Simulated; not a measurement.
**Zn in [Ar] 3d10 4s2: an all-electron calculation**

Aim: the levels, the sizes of the orbitals and the parts of the energy of neutral zinc.

The numbers are computed with a radial shooting solver on a logarithmic mesh, Libxc functionals (scalar-relativistic Kohn-Sham, r2SCAN, spin-polarised, spherical densities, finite nucleus), except any that are marked as measured or tabulated.

### 1 Starting point

| Item | Value |
| --- | --- |
| element | zinc (Z = 30) |
| charge | 0 |
| electrons | 30 |
| configuration | [Ar] 3d10 4s2 |
| nuclear rms radius | 3.9283 fm |

Outer shells as boxes (Hund's rule):

Zn
```
[Ar] core
3d [↑↓][↑↓][↑↓][↑↓][↑↓]
4s [↑↓]
```

### 2 The run

Settings of this run:

```text
Z 30
configuration [Ar] 3d10 4s2
relativity scalar-relativistic
functional r2scan,r2scan
spin polarised
nucleus finite rms 3.9283 fm
c 137.035999084
```

**Question.** What will this run give?

As calculated:

| quantity | value |
| --- | --- |
| total energy | -1796.29857 hartree |
| exchange-correlation share of it | 4.00 % |
| −T/E | 1.0159 |
| highest occupied level | 4s, -6.220 eV |
| most extended occupied level | 4s up, <r> = 2.65 bohr |
| radius at density 0.001 e/bohr³ | 4.19 bohr |
| maxima of the radial density | 3 |
| ionisation energy, NIST | 9.394 (exp.) eV |

**Reading.** 4 principal shells are occupied and 3 maxima appear in the radial density; where shells overlap, one shows as a shoulder or not at all. −T/E is 1.016: with relativity the kinetic term as defined here no longer equals −E. The top level binds by 6.220 eV, 66 % of the NIST ionisation energy of 9.394 eV; the potential of a semilocal functional falls off too fast, so its top eigenvalue is too shallow. 

**Sources of the measured values.**

From NIST: ionisation energy of Zn 9.3942 eV.

Timing: the run behind this needed 0.19 s of wall time on one thread (processor not recorded).
